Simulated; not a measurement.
# ErBRh: one candidate of a structure search, part 3 of 3

The task: take a trial cell of ErBRh to zero force and stress.

DFT PBE, scalar-relativistic, plane waves, PAW; 4f electrons in the core of a trivalent norm-conserving potential. Earlier steps stand in the parts before.

### 5 Relaxation on the finer mesh

The end of the coarse run is made exact in the group found at a tolerance of 0.06 Å and reduced to its primitive cell.

Contents of input.yaml:

```yaml
crystal:
  lattice:
    - [3.0401372419, 0.0, 0.0]
    - [0.0, 3.0401372419, 0.0]
    - [0.0, 0.0, 5.1168284122]
  atoms:
    - { symbol: Er, position: [0.5, 0.5, 0.5] }
    - { symbol: B, position: [0.5, 0.5, 0.0] }
    - { symbol: Rh, position: [0.0, 0.0, 0.0] }
basis:
  ecutwfc: 770
kpoints:
  mp_grid: { grid: [16, 16, 10] }
hamiltonian:
  xc: pbe
  pseudopotentials:
    kind: paw
    paw: { Er: "pseudopotentials/pbe/nc/lanthanide_3plus/Er.nc.paw" }
scf:
  occupations: { method: gaussian, width: 0.1 }
output:
  forces: true
  stress: true
  eigenvalues: true
  write_density: true
  write_potential: true
  elf: true
  volumetric_format: npy
relax:
  adjacent_minimum: "off"
  f_tol: 0.01
  max_steps: 80
  cell: { stress_tol: 0.05 }
```

Launch:

```console
dft run input.yaml --threads 1 --pin off --max-ram 2560MiB --backend cpu --events-out ev --progress --plain --runs-dir out
```

Log:

```text
Warning: RAYON_NUM_THREADS=1 ignored (pool sized by the plan → 1); use --threads N
Er: read from a norm-conserving record beside PAW files; such a site has no one-centre terms, and under a hybrid no exact exchange with its core (scaled_semilocal), whatever hamiltonian.pseudopotentials.frozen_core_exchange says
Engine: dft, x86_64-unknown-linux-gnu
Pseudopotentials: kind: paw
Pseudopotential: Er, nc, valence charge 11, recommended cutoff 761.918815 eV (normal), <dir>
Pseudopotential: B, paw, valence charge 3, recommended cutoff 420 eV (normal), B.paw
Pseudopotential: Rh, paw, valence charge 17, recommended cutoff 420 eV (normal), Rh.paw
Functional definition: PBE
  parameter kappa = 0.804
  parameter beta = 0.06672455060314922
  exchange = pbe_x(kappa = kappa, mu = beta*pi^2/3)
  correlation = pbe_c(beta = beta)
Crystal: 3 atoms, lattice volume = 47.292 Å³
Basis set: ecut = 770 eV, 2287 PW (Γ), exchange–correlation on 60×60×96 points (8 copies of the dense FFT grid, shifted against one another)
Bands: 20, of which v1, the nominal top of the filled ones, is band 16 counted from 1 (15 counted from 0)
Symmetry: 16 space group operations
Space group: P4/mmm (ITA 123), of the structure as read, at distance tolerance 3.6e-5 Å
k-points: 270 of 2560
Non-local potential: Er, projectors of the file, l = 0: 2, l = 1: 2, l = 2: 2, l = 3: 1
Non-local potential: B, projectors of the file, l = 0: 2, l = 1: 2, l = 2: 1
Non-local potential: Rh, projectors of the file, l = 0: 3, l = 1: 2, l = 2: 2, l = 3: 1
PAW form: soft (Blöchl's): semilocal exchange-correlation on the pseudo side does not see the compensation charge
PAW one-centre angular grid: B, 110 points (default); XC on 64 Gauss nodes
PAW one-centre angular grid: Rh, 590 points (default); XC on 64 Gauss nodes
Initial density: superposition of atomic densities (chi_scale 0.1, normalization cell, long waves kept (reshape's long-wave potential 0.00 eV rms))
Initial wavefunctions: pseudopotential atomic-orbital guess
Functional: x = pbe(κ = 0.804, μ = 0.2195149727645171), c = pbe(β = 0.06672455060314922)
SCF iter   1: F=—  HF=-7799.615126 eV  |F-HF|=—  |Δ(HF+E_count)|=         —  Δρ=3.49e-1  dr2=1.29e2  ethr=3.10e-3  ⟨swp⟩=4.2  Hψ=20973  notcnv=0
preconditioner: auto → Kerker (q_TF=auto, 2.543 Å⁻¹)  [metal: Δε(μ)=0.005 eV  Ē_g=5.660 eV  σ=0.100 eV  W_gap=0.03  n_scr=16 (ndim 8)  ℏωp=20.9 eV  f_vac=0.000  D(μ)=2.67/eV (n_scr^D=28)]
SCF iter   2: F=—  HF=-7788.594047 eV  |F-HF|=—  |Δ(HF+E_count)|=    1.10e1  Δρ=1.18e-1  dr2=1.30e1  ethr=3.10e-3  ⟨swp⟩=3.6  Hψ=14159  notcnv=0  defer=44
SCF iter   3: F=—  HF=-7787.709596 eV  |F-HF|=—  |Δ(HF+E_count)|=   8.84e-1  Δρ=5.89e-2  dr2=1.06e0  ethr=3.10e-3  ⟨swp⟩=2.8  Hψ=11050  notcnv=0  defer=38
SCF iter   4: F=—  HF=-7787.624160 eV  |F-HF|=—  |Δ(HF+E_count)|=   8.54e-2  Δρ=2.31e-2  dr2=1.17e-1  ethr=3.10e-3  ⟨swp⟩=2.0  Hψ=7161  notcnv=0  defer=38
SCF iter   5: F=—  HF=-7787.617512 eV  |F-HF|=—  |Δ(HF+E_count)|=   6.65e-3  Δρ=6.89e-3  dr2=3.12e-2  ethr=3.78e-4  ⟨swp⟩=2.8  Hψ=9949  notcnv=0  defer=39
SCF iter   6: F=—  HF=-7787.615115 eV  |F-HF|=—  |Δ(HF+E_count)|=   2.40e-3  Δρ=1.31e-3  dr2=8.42e-4  ethr=1.01e-4  ⟨swp⟩=1.1  Hψ=6003  notcnv=0  defer=36
SCF iter   7: F=—  HF=-7787.614997 eV  |F-HF|=—  |Δ(HF+E_count)|=   1.18e-4  Δρ=2.90e-4  dr2=6.62e-5  ethr=2.72e-6  ⟨swp⟩=2.2  Hψ=6466  notcnv=0  defer=36
SCF iter   8: F=—  HF=-7787.614990 eV  |F-HF|=—  |Δ(HF+E_count)|=   7.77e-6  Δρ=1.12e-4  dr2=9.53e-6  ethr=2.13e-7  ⟨swp⟩=1.1  Hψ=5427  notcnv=0  defer=36
SCF iter   9: F=—  HF=-7787.614988 eV  |F-HF|=—  |Δ(HF+E_count)|=   1.57e-6  Δρ=3.10e-5  dr2=3.99e-7  ethr=3.07e-8  ⟨swp⟩=1.3  Hψ=5626  notcnv=0  defer=36
SCF iter  10: F=-7787.614988 eV  HF=-7787.614988 eV  |F-HF|=2.34e-8  |Δ(HF+E_count)|=   8.25e-8  Δρ=6.95e-6  dr2=2.85e-8  ethr=3.23e-10  ⟨swp⟩=10.8  Hψ=41009  notcnv=0
SCF 1 converged in 10 iterations: F = -7787.614988 eV  dr2 = 2.85e-8
relax step   1: F+E_penalty+E_count = -7787.61498795 eV  Δ(F+E_penalty+E_count) = +0.000e0 eV  max|allowed force component| = 2.695e-30 eV/Å  Δτ_max = 0.0000 Å  P = +0.192 GPa  Ω = 47.292 Å³  (10 SCF iters, dr2 threshold 1.00e-7 eV, accepted)
Crystal: 3 atoms, lattice volume = 46.990 Å³
Basis set: ecut = 770 eV, 2279 PW (Γ), exchange–correlation on 60×60×96 points (8 copies of the dense FFT grid, shifted against one another)
Initial density: handed on by an earlier stage of this run
Initial wavefunctions: those handed on with the density
iter 1 solved again at ethr=2.32e-5 eV; its pass at ethr=3.10e-3 eV (dr2=7.19e-3 eV) is discarded
SCF iter   1: F=—  HF=-7787.618184 eV  |F-HF|=—  |Δ(HF+E_count)|=         —  Δρ=2.97e-3  dr2=6.98e-3  ethr=2.32e-5  ⟨swp⟩=2.0  Hψ=31717  notcnv=0
preconditioner: auto → Kerker (q_TF=auto, 2.546 Å⁻¹)  [metal: Δε(μ)=0.003 eV  Ē_g=6.033 eV  σ=0.100 eV  W_gap=0.02  n_scr=16 (ndim 8)  ℏωp=21.0 eV  f_vac=0.000  D(μ)=3.08/eV (n_scr^D=36)]
SCF iter   2: F=—  HF=-7787.617106 eV  |F-HF|=—  |Δ(HF+E_count)|=   1.08e-3  Δρ=1.49e-3  dr2=1.85e-3  ethr=2.25e-5  ⟨swp⟩=1.0  Hψ=5400  notcnv=0
SCF iter   3: F=—  HF=-7787.616652 eV  |F-HF|=—  |Δ(HF+E_count)|=   4.54e-4  Δρ=2.46e-4  dr2=5.08e-5  ethr=5.96e-6  ⟨swp⟩=1.8  Hψ=6689  notcnv=0
SCF iter   4: F=—  HF=-7787.616644 eV  |F-HF|=—  |Δ(HF+E_count)|=   8.21e-6  Δρ=6.81e-5  dr2=2.01e-6  ethr=1.64e-7  ⟨swp⟩=2.5  Hψ=9105  notcnv=0
iter 5 did not close the SCF: its close was put off for the readings that it lacked (scf_convergence_deferred on its scf_iter line)
SCF iter   5: F=-7787.616643 eV  HF=-7787.616644 eV  |F-HF|=1.77e-7  |Δ(HF+E_count)|=   5.11e-8  Δρ=2.00e-5  dr2=2.88e-7  ethr=6.48e-9  ⟨swp⟩=2.4  Hψ=7821  notcnv=0
SCF iter   6: F=-7787.616644 eV  HF=-7787.616644 eV  |F-HF|=2.68e-9  |Δ(HF+E_count)|=   2.01e-8  Δρ=4.78e-6  dr2=6.21e-9  ethr=9.28e-10  ⟨swp⟩=6.8  Hψ=34913  notcnv=0
the search or the solves at the SCF's close seem to have found levels that the self-consistency loop had missed (the run counts 2). By its estimate they hold under 1e-12 electrons; where the run keeps them, the occupations were computed again with them
SCF 2 converged in 6 iterations: F = -7787.616644 eV  dr2 = 6.21e-9
relax step   2: F+E_penalty+E_count = -7787.61664355 eV  Δ(F+E_penalty+E_count) = -1.656e-3 eV  max|allowed force component| = 8.184e-30 eV/Å  Δτ_max = 0.0000 Å  P = +0.767 GPa  Ω = 46.990 Å³  energy of the carried Pulay correction = +1.099e-5 eV  (6 SCF iters, dr2 threshold 3.00e-7 eV, accepted)
Crystal: 3 atoms, lattice volume = 47.491 Å³
iter 1 solved again at ethr=9.04e-5 eV; its pass at ethr=3.10e-3 eV (dr2=2.80e-2 eV) is discarded
SCF iter   1: F=—  HF=-7787.619300 eV  |F-HF|=—  |Δ(HF+E_count)|=         —  Δρ=5.09e-3  dr2=2.84e-2  ethr=9.04e-5  ⟨swp⟩=1.0  Hψ=26524  notcnv=0
preconditioner: auto → Kerker (q_TF=auto, 2.541 Å⁻¹)  [metal: Δε(μ)=0.010 eV  Ē_g=5.997 eV  σ=0.100 eV  W_gap=0.06  n_scr=16 (ndim 8)  ℏωp=20.9 eV  f_vac=0.000  D(μ)=3.01/eV (n_scr^D=36)]
SCF iter   2: F=—  HF=-7787.617126 eV  |F-HF|=—  |Δ(HF+E_count)|=   2.17e-3  Δρ=1.45e-3  dr2=2.20e-3  ethr=9.04e-5  ⟨swp⟩=1.0  Hψ=5400  notcnv=0
SCF iter   3: F=—  HF=-7787.616894 eV  |F-HF|=—  |Δ(HF+E_count)|=   2.32e-4  Δρ=5.51e-4  dr2=1.11e-4  ethr=7.09e-6  ⟨swp⟩=1.0  Hψ=5406  notcnv=0
SCF iter   4: F=—  HF=-7787.616875 eV  |F-HF|=—  |Δ(HF+E_count)|=   1.93e-5  Δρ=8.39e-5  dr2=2.12e-6  ethr=3.60e-7  ⟨swp⟩=2.3  Hψ=7786  notcnv=0
iter 5 did not close the SCF: its close was put off for the readings that it lacked (scf_convergence_deferred on its scf_iter line)
SCF iter   5: F=-7787.616875 eV  HF=-7787.616875 eV  |F-HF|=5.08e-9  |Δ(HF+E_count)|=   2.14e-7  Δρ=2.53e-5  dr2=1.21e-7  ethr=6.84e-9  ⟨swp⟩=2.5  Hψ=9358  notcnv=0
SCF iter   6: F=-7787.616875 eV  HF=-7787.616875 eV  |F-HF|=2.11e-9  |Δ(HF+E_count)|=   1.66e-8  Δρ=6.06e-6  dr2=1.46e-8  ethr=3.89e-10  ⟨swp⟩=7.0  Hψ=33973  notcnv=0
SCF 3 converged in 6 iterations: F = -7787.616875 eV  dr2 = 1.46e-8
relax step   3: F+E_penalty+E_count = -7787.61687511 eV  Δ(F+E_penalty+E_count) = -2.316e-4 eV  max|allowed force component| = 2.235e-30 eV/Å  Δτ_max = 0.0000 Å  P = -0.636 GPa  Ω = 47.491 Å³  energy of the carried Pulay correction = -6.318e-6 eV  (6 SCF iters, dr2 threshold 3.00e-7 eV, accepted)
Crystal: 3 atoms, lattice volume = 47.275 Å³
iter 1 solved again at ethr=2.71e-5 eV; its pass at ethr=3.10e-3 eV (dr2=8.40e-3 eV) is discarded
SCF iter   1: F=—  HF=-7787.618004 eV  |F-HF|=—  |Δ(HF+E_count)|=         —  Δρ=2.71e-3  dr2=8.31e-3  ethr=2.71e-5  ⟨swp⟩=1.0  Hψ=25708  notcnv=0
preconditioner: auto → Kerker (q_TF=auto, 2.543 Å⁻¹)  [metal: Δε(μ)=0.007 eV  Ē_g=5.987 eV  σ=0.100 eV  W_gap=0.04  n_scr=16 (ndim 8)  ℏωp=20.9 eV  f_vac=0.000  D(μ)=3.13/eV (n_scr^D=36)]
SCF iter   2: F=—  HF=-7787.617424 eV  |F-HF|=—  |Δ(HF+E_count)|=   5.80e-4  Δρ=6.72e-4  dr2=5.49e-4  ethr=2.68e-5  ⟨swp⟩=1.0  Hψ=5400  notcnv=0
SCF iter   3: F=—  HF=-7787.617375 eV  |F-HF|=—  |Δ(HF+E_count)|=   4.85e-5  Δρ=2.82e-4  dr2=2.69e-5  ethr=1.77e-6  ⟨swp⟩=1.0  Hψ=5403  notcnv=0
SCF iter   4: F=—  HF=-7787.617373 eV  |F-HF|=—  |Δ(HF+E_count)|=   2.14e-6  Δρ=3.60e-5  dr2=4.19e-7  ethr=8.66e-8  ⟨swp⟩=2.4  Hψ=8414  notcnv=0
iter 5 did not close the SCF: its close was put off for the readings that it lacked (scf_convergence_deferred on its scf_iter line)
SCF iter   5: F=-7787.617373 eV  HF=-7787.617373 eV  |F-HF|=2.27e-8  |Δ(HF+E_count)|=   8.21e-9  Δρ=9.26e-6  dr2=4.54e-8  ethr=1.35e-9  ⟨swp⟩=2.2  Hψ=9261  notcnv=0
SCF iter   6: F=-7787.617373 eV  HF=-7787.617373 eV  |F-HF|=9.51e-10  |Δ(HF+E_count)|=   1.45e-9  Δρ=2.29e-6  dr2=2.86e-9  ethr=1.46e-10  ⟨swp⟩=6.6  Hψ=31294  notcnv=0
the search or the solves at the SCF's close seem to have found levels that the self-consistency loop had missed (the run counts 1). By its estimate they hold under 1e-12 electrons; where the run keeps them, the occupations were computed again with them
SCF 4 converged in 6 iterations: F = -7787.617373 eV  dr2 = 2.86e-9
relax step   4: F+E_penalty+E_count = -7787.61737298 eV  Δ(F+E_penalty+E_count) = -4.979e-4 eV  max|allowed force component| = 8.125e-29 eV/Å  Δτ_max = 0.0000 Å  P = -0.005 GPa  Ω = 47.275 Å³  energy of the carried Pulay correction = +1.053e-6 eV  (6 SCF iters, dr2 threshold 3.00e-7 eV, accepted)
Initial wavefunctions: pseudopotential atomic-orbital guess (no wavefunctions were taken with the density)
iter 1 solved again at ethr=5.23e-8 eV; its pass at ethr=3.10e-3 eV (dr2=1.62e-5 eV) is discarded
SCF iter   1: F=—  HF=-7787.617372 eV  |F-HF|=—  |Δ(HF+E_count)|=         —  Δρ=1.45e-5  dr2=5.63e-9  ethr=5.23e-8  ⟨swp⟩=3.0  Hψ=37828  notcnv=0
preconditioner: auto → Kerker (q_TF=auto, 2.543 Å⁻¹)  [metal: Δε(μ)=0.006 eV  Ē_g=6.001 eV  σ=0.100 eV  W_gap=0.04  n_scr=16 (ndim 8)  ℏωp=20.9 eV  f_vac=0.000  D(μ)=3.08/eV (n_scr^D=36)]
SCF iter   2: F=—  HF=-7787.617373 eV  |F-HF|=—  |Δ(HF+E_count)|=   1.46e-6  Δρ=7.35e-6  dr2=1.45e-9  ethr=1.82e-11  ⟨swp⟩=3.0  Hψ=11777  notcnv=0
SCF iter   3: F=—  HF=-7787.617374 eV  |F-HF|=—  |Δ(HF+E_count)|=   1.06e-7  Δρ=1.53e-6  dr2=3.32e-10  ethr=4.68e-12  ⟨swp⟩=1.4  Hψ=6680  notcnv=0
iter 4 did not close the SCF: its close was put off for the readings that it lacked (scf_convergence_deferred on its scf_iter line)
SCF iter   4: F=-7787.617374 eV  HF=-7787.617374 eV  |F-HF|=1.56e-10  |Δ(HF+E_count)|=   3.44e-9  Δρ=4.04e-7  dr2=2.84e-11  ethr=1.07e-12  ⟨swp⟩=1.1  Hψ=5431  notcnv=0
iter 5 did not close the SCF: its close was put off for the readings that it lacked (scf_convergence_deferred on its scf_iter line)
SCF iter   5: F=-7787.617374 eV  HF=-7787.617374 eV  |F-HF|=1.82e-12  |Δ(HF+E_count)|=  1.63e-10  Δρ=5.58e-8  dr2=1.18e-12  ethr=1.00e-12  ⟨swp⟩=1.0  Hψ=5400  notcnv=0
iter 6 did not close the SCF: its close was put off for the readings that it lacked (scf_convergence_deferred on its scf_iter line)
SCF iter   6: F=-7787.617374 eV  HF=-7787.617374 eV  |F-HF|=0.00e0  |Δ(HF+E_count)|=  1.82e-12  Δρ=1.37e-8  dr2=8.92e-14  ethr=1.00e-12  ⟨swp⟩=1.0  Hψ=5400  notcnv=0
iter 7 did not close the SCF: its close was put off for the readings that it lacked (scf_convergence_deferred on its scf_iter line)
SCF iter   7: F=-7787.617374 eV  HF=-7787.617374 eV  |F-HF|=1.82e-12  |Δ(HF+E_count)|=  9.09e-13  Δρ=4.12e-9  dr2=9.21e-15  ethr=1.00e-12  ⟨swp⟩=1.0  Hψ=5400  notcnv=0
SCF iter   8: F=-7787.617374 eV  HF=-7787.617374 eV  |F-HF|=9.09e-13  |Δ(HF+E_count)|=  1.82e-12  Δρ=1.49e-9  dr2=1.34e-15  ethr=1.00e-12  ⟨swp⟩=3.0  Hψ=17234  notcnv=0
SCF 5 converged in 8 iterations: F = -7787.617374 eV  dr2 = 1.34e-15
relax step   5: F+E_penalty+E_count = -7787.61737358 eV  Δ(F+E_penalty+E_count) = -6.040e-7 eV  max|allowed force component| = 2.682e-29 eV/Å  Δτ_max = 0.0000 Å  P = -0.005 GPa  Ω = 47.275 Å³  stress off target by 8.80e-3 GPa  SCF on the basis re-selected at this cell (its energy is not comparable with the rows above)  (8 SCF iters)
basis re-selected at this cell: Δ(F+E_penalty+E_count) = -6.040e-7 eV, ΔP = -0.000 GPa vs the last step (what re-selecting the basis moved, of the pressure what is left beyond the Pulay correction that the steps carried, after the strain that the cell walked since its last selection, with what the two solves' SCF thresholds leave and, on support functions, any second-order correction that the steps lacked; it is no measure of the basis error at this ecutwfc). This SCF's stress stands 8.80e-3 GPa from its target on what of the cell is left free (relax.cell.stress_tol is 5.00e-2 GPa) and its largest allowed force component is 2.68e-29 eV/Å (relax.f_tol is 1.00e-2 eV/Å): within both
SCF converged after 8 iterations
Free energy (F): -7787.617374 eV
Harris-Foulkes:  -7787.617374 eV  (|F-HF|=9.09e-13)
Internal energy: -7787.601965 eV  (E = F + TS)
E sigma→0 (E₀):  -7787.609669 eV
Entropy (-TS):   -0.015409 eV (-5.136 meV/atom)
Fermi energy:    14.686411 eV
--- Per-component energies (eV) ---
  E_band       = -283.158382
  E_kinetic    = 925.258590
  E_local      = -2840.991869  (includes V_loc(G=0)·N_el)
  E_nonlocal   = 360.786312
  E_hartree    = 1035.357543
  E_xc         = -568.111061
  E_vxc        = -525.056645  (∫ρ·V_xc dr)
  E_paw        = -3665.492127  (= ΣΔE_a)
  E_vpaw       = -273.869894  (= ΣTr[D̂ρ^β])
  E_aug_tail   = 0.000036  (compensation charges beyond the density's cutoff)
  E_ewald      = -3034.409388
  E_smearing   = -0.015409  (= −TS)
  E_closure    = -0.000000  (closes the sum)
  Σ components = -7787.617374   (vs F -7787.617374, Δ=0.00e0)
--- Forces (eV/Å), atoms counted from 1 ---
  atom   1  Er     0.00000000    -0.00000000    -0.00000000
  atom   2  B     -0.00000000    -0.00000000    -0.00000000
  atom   3  Rh    -0.00000000     0.00000000     0.00000000
  max |Σ_I F_I| component: 3.79e-29 eV/Å
--- Stress (GPa, compression-positive) ---
       -0.002458       0.000000       0.000000
        0.000000      -0.002458       0.000000
        0.000000       0.000000      -0.008804
  P = ⅓ Tr σ = -0.0046 GPa (-0.046 kbar)
--- Band table (eV; the first three rows and the last of 270) ---
  k-point 0: bands = ["-64.0700", "-35.8812", "-32.0646", "-32.0646", "-31.6904", "-9.7773", "-9.2883", "-9.2883", "4.5535", "10.1704", "10.2978", "12.5858", "12.7510", "12.8146", "12.8146", "14.4698", "14.6825", "16.6103", "16.6103", "20.3056"]
  k-point 1: bands = ["-64.0700", "-35.8813", "-32.0646", "-32.0646", "-31.6903", "-9.7793", "-9.2883", "-9.2883", "4.6082", "10.1584", "10.3038", "12.5862", "12.6222", "12.8260", "12.8260", "14.3519", "14.6636", "16.5463", "16.5463", "20.3959"]
  k-point 2: bands = ["-64.0700", "-35.8814", "-32.0646", "-32.0646", "-31.6901", "-9.7844", "-9.2884", "-9.2884", "4.7598", "10.0928", "10.3197", "12.3571", "12.5873", "12.8565", "12.8565", "14.0380", "14.6143", "16.3882", "16.3882", "20.6248"]
  k-point 269: bands = ["-64.0550", "-35.7176", "-32.1671", "-32.1671", "-31.6700", "-10.2301", "-10.2301", "-9.5126", "6.6495", "11.6091", "11.6091", "11.8439", "11.8439", "12.8243", "12.9211", "13.2894", "14.0393", "18.1713", "18.1713", "18.6505"]
--- Relaxed structure (4 steps of the walk, 4 accepted, 1 SCFs on fresh bases) ---
  F+E_penalty+E_count = -7787.61737358 eV   max|allowed force component| = 2.682e-29 eV/Å   (the final SCF, on the basis selected at the relaxed cell)
  cell:  # Å, volume = 47.2748 Å³
    - [3.0509044324524313, 8.095455104397232e-35, 0.0]
    - [8.095455104397232e-35, 3.0509044324524313, 0.0]
    - [0.0, 0.0, 5.078927784971655]
  atoms:
    - { symbol: Er, position: [0.49999999999999994, 0.49999999999999994, 0.5] }
    - { symbol: B, position: [0.49999999999999994, 0.49999999999999994, 0.0] }
    - { symbol: Rh, position: [7.671301018548329e-36, -8.24871077263261e-38, 0.0] }
```

Wall time 5.8 min (1 thread of Intel Xeon at 2.50GHz (Skylake/Cascade Lake), shared host); peak memory 0.77 GiB.

The steps of the relaxation:

```csv
step,E - E(step 1) (eV/cell),largest force component (eV/Å),pressure (GPa),volume (Å³)
1,0.0000,0.0000,0.19,47.29
2,-0.0017,0.0000,0.77,46.99
3,-0.0019,0.0000,-0.64,47.49
4,-0.0024,0.0000,0.00,47.27
5,-0.0024,0.0000,0.00,47.27
```

Step 1 is the start. Step 5 repeats the geometry before it on a plane-wave basis chosen anew for that cell, so its energy need not be comparable with the rows above.

|  | before | after | change |
| --- | --- | --- | --- |
| a (Å) | 3.040 | 3.051 | +0.4 % |
| b (Å) | 3.040 | 3.051 | +0.4 % |
| c (Å) | 5.117 | 5.079 | -0.7 % |
| volume (Å³/atom) | 15.76 | 15.76 | 0.0 % |
| shortest distance (Å) | 2.150 | 2.157 | +0.4 % |
| space group (0.01 Å) | P4/mmm | P4/mmm | same |

Forces and stress were held to the start's 16 operations: a distortion of lower symmetry was not tested.

Density in a lattice plane of the grid's cell (edges 3.05 and 5.08 Å, at 0.500 of the third edge), which holds Er and B.

Ten even steps from ' ' (0.11 e/Å³) to '@' (3.10 e/Å³):
```
      ..................    
        ..............      
            ......          
                            
                            
            ......          
        ..--==++==--..      
      ..==##@@@@@@##==..    
      ::**@@%%**%%@@**::    
    ..--%%@@++--++@@%%--..  
      ::**@@%%**%%@@**::    
      ..==##@@@@@@##==..    
        ..--==++==--..      
            ......          
                            
                            
            ......          
        ..............      
      ..................    
      ........  ........    
```
Columns run along the first of these edges and rows up along the second, over one cell in 14 and 20 even steps from the bottom left corner. Atoms in the plane (fractional): Er at (0.50, 0.50), B at (0.50, 0.00).

ELF in the same plane.

Values, 12 rows by 8 columns:
```
0.24 0.38 0.66 0.52 0.23 0.52 0.66 0.38
0.25 0.34 0.53 0.61 0.60 0.61 0.53 0.34
0.24 0.22 0.18 0.18 0.19 0.18 0.18 0.22
0.15 0.09 0.18 0.56 0.70 0.56 0.18 0.09
0.11 0.13 0.68 0.84 0.68 0.84 0.68 0.13
0.11 0.20 0.82 0.59 0.02 0.59 0.82 0.20
0.11 0.13 0.68 0.84 0.68 0.84 0.68 0.13
0.15 0.09 0.18 0.56 0.70 0.56 0.18 0.09
0.24 0.22 0.18 0.18 0.19 0.18 0.18 0.22
0.25 0.34 0.53 0.61 0.60 0.61 0.53 0.34
0.24 0.38 0.66 0.52 0.23 0.52 0.66 0.38
0.24 0.40 0.67 0.23 0.02 0.23 0.67 0.40
```
Columns run along the first of these edges and rows up along the second, over one cell in 8 and 12 even steps from the bottom left corner. Atoms in the plane (fractional): Er at (0.50, 0.50), B at (0.50, 0.00).

Both are smooth fields of the valence electrons: close to the nuclei they are not physical.

Outside the cores ELF peaks at 0.69 in the shell around B, 0.8 Å from B; 0.69 on the B–Rh line, 0.7 Å from B; 0.60 between the atoms, 2.2 Å from Er.

### 6 Summary of results

The summary covers parts 1 to 3. Changes of volume or cell count from the first structure of part 1.

| quantity | value |
| --- | --- |
| symmetry at the end (tolerance 0.05 Å) | space group P4/mmm (No. 123) |
| conventional cell | a = 3.051 Å, b = 3.051 Å, c = 5.079 Å, α = 90.00°, β = 90.00°, γ = 90.00° |
| volume | 15.76 Å³/atom |
| energy over the elements | -0.14 eV/atom |
| gap on the mesh | none (metal) |

**Reading.** The space group P4/mmm (No. 123) is kept, and the volume per atom grows by 15.9 % from the first guess. It lies below the elements, which doesn't yet make it stable: competing phases were not computed in this session. No finished test with a distortion of lower symmetry is shown, so the end may be a saddle point. The runs treat Er without spin-orbit coupling. The lanthanide's 4f electrons sit in the core of its potential, so it is trivalent by construction and shows no f bands or moments. Other magnetic orders were not searched.

